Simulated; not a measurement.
# GaN₂ (quartet): trial inputs and their diagnosis at a displaced geometry (v2)

3 inputs are run for GaN₂ (quartet) as typed; the log has to tell whether the result can be used and what must change.

Computed with an electronic-structure code, Gaussian basis. Level: the settings change from run to run.

44 further runs of the same task are left out: 16 for a known fault of the program, 12 that didn't finish, 16 set aside as unsound or not needed.

## 1. What is computed

The geometry is a PBE0/def2-TZVP stationary point (not a proven minimum) with its atoms shifted at random (size 0.100 Å). No spin-orbit coupling is included. The filled d shell of Ga may be among the frozen orbitals whatever the setting's name suggests; the logs give the count.

3 atoms, charge 0, spin multiplicity 4.

Atoms are counted from 1 here; the program's logs count them from 0.

Bond lengths: N1–Ga2 1.803 Å, Ga2–N3 1.817 Å. Angles: N1–Ga2–N3 172.2°.

## 2. Input 1

in.yaml

```yaml
crystal:
  periodic: [false, false, false]
  atoms:
    - {symbol: N, position_ang: [0.084376, 0.005225, 1.801598]}
    - {symbol: Ga, position_ang: [-0.080498, 0.013599, 0.006591]}
    - {symbol: N, position_ang: [-0.003878, -0.018825, -1.808189]}
basis:
  gaussian: {orbitals: cc-pVDZ}
magnetization: {spin_polarized: false, initial_magnetization: 3}
hamiltonian: {xc: {name: B3LYP}, pseudopotentials: {relativity: scalar}}
correlation: {method: sc_nevpt2, electrons: outside_noble_gas}
scf: {lower_state_search: light}
output: {forces: true}
```

The run is started by

```sh
$ dft run in.yaml --threads 1 --pin off --events-out ev --progress --plain --max-ram 2393MiB
```

The program printed:

```text
Error: this correlation method needs an active space: name one as the reference
```

Wall time 0.03 s (1 thread of Arm Neoverse V1, shared host).

**Diagnosis.** The run was refused. This method needs an active space and has none. To mend it, add an active_space block.

## 3. Input 2

in.yaml

```yaml
crystal:
  periodic: [false, false, false]
  atoms:
    - {symbol: N, position_ang: [0.084376, 0.005225, 1.801598]}
    - {symbol: Ga, position_ang: [-0.080498, 0.013599, 0.006591]}
    - {symbol: N, position_ang: [-0.003878, -0.018825, -1.808189]}
basis:
  gaussian: {orbitals: STO-3G, point_charges: [{charge: -1.00, position_ang: [3.123, 0.572, -0.929]}]}
magnetization: {spin_polarized: false, initial_magnetization: 3}
correlation: {method: sc_nevpt2, electrons: outside_noble_gas, active_space: {window: {electrons: 5, orbitals: 5}, places: [1, 2]}}
```

Launched as before.

The program printed:

```text
Error: invalid value for `correlation.active_space`: name one of window, places and ras
```

Run time: 0.03 s. Hardware: 1 thread of Arm Neoverse V1, shared host.

Diagnosis: The run was refused. The active space is defined twice. Cure: keep one definition.

## 4. Input 3

in.yaml

```yaml
crystal:
  periodic: [false, false, false]
  atoms:
    - {symbol: N, position_ang: [0.084376, 0.005225, 1.801598]}
    - {symbol: Ga, position_ang: [-0.080498, 0.013599, 0.006591]}
    - {symbol: N, position_ang: [-0.003878, -0.018825, -1.808189]}
basis:
  gaussian: {orbitals: cc-pVDZ}
magnetization: {spin_polarized: false, initial_magnetization: 3}
correlation: {active_space: {ras: {orbitals: [10, 3, 31], electrons: 20, max_holes: 2, max_particles: 2}, fixed_orbitals: true}}
```

Launched as before.

The program printed:

```text
Functional definition: HF
  name "HF"
  cite "Fock, Z. Phys. 61, 126 (1930) doi:10.1007/BF01340294"
  parent pbe
  exchange = exact_x
  correlation = 0
596 factors; integrals over basis functions are off by at most 2.9e-4 eV
mean field evaluation 1: about -55288.7700 eV, gradient 1.9e1 eV
mean field evaluation 2: about -55288.7792 eV, gradient 1.9e1 eV
mean field evaluation 4: about -55290.1870 eV, gradient 5.1e0 eV
mean field evaluation 8: about -55290.5887 eV, gradient 5.8e0 eV
mean field evaluation 16: about -55291.2292 eV, gradient 4.1e-2 eV
mean field evaluation 32: about -55291.2305 eV, gradient 2.4e-2 eV
mean field evaluation 64: about -55289.8440 eV, gradient 5.1e-5 eV
mean field evaluation 96: about -55291.1747 eV, gradient 3.6e-1 eV
mean field evaluation 128: about -55291.1647 eV, gradient 5.8e-1 eV
mean field evaluation 160: about -55291.2319 eV, gradient 6.2e-3 eV
mean field evaluation 192: about -55289.3497 eV, gradient 7.3e0 eV
mean field evaluation 224: about -55291.2174 eV, gradient 1.3e0 eV
mean field evaluation 256: about -55290.2360 eV, gradient 2.1e-5 eV
mean field evaluation 288: about -55291.1735 eV, gradient 6.3e-1 eV
mean field -55291.23239286 eV, -2031.9153126941 hartree, gradient 8.1e-10 eV, S^2 3.750000; 23 other end points of the search recorded, 0 dependent functions left out
reference -55291.23239286 eV, -2031.9153126941 hartree; 24, 21 occupied and 31, 34 virtual orbitals, 596 factors
Error: 20 electrons in 44 orbitals form no window around the highest filled level of the reference
```

Run time: 13 s. Hardware: 1 thread of Arm Neoverse V1, shared host.

Diagnosis: The run stopped with an error. The electron count of the restricted space is wrong. Cure: count the correlated electrons again.

## 5. Summary

```csv
input,level,ended,cause,time
1,'sc_nevpt2'/cc-pVDZ,refused,this method needs an active space and has none,0.03 s
2,"NEVPT2(5,5)/STO-3G",refused,the active space is defined twice,0.03 s
3,CISD/cc-pVDZ,stopped by an error,the electron count of the restricted space is wrong,13 s
```

2 refused, 1 stopped by an error.
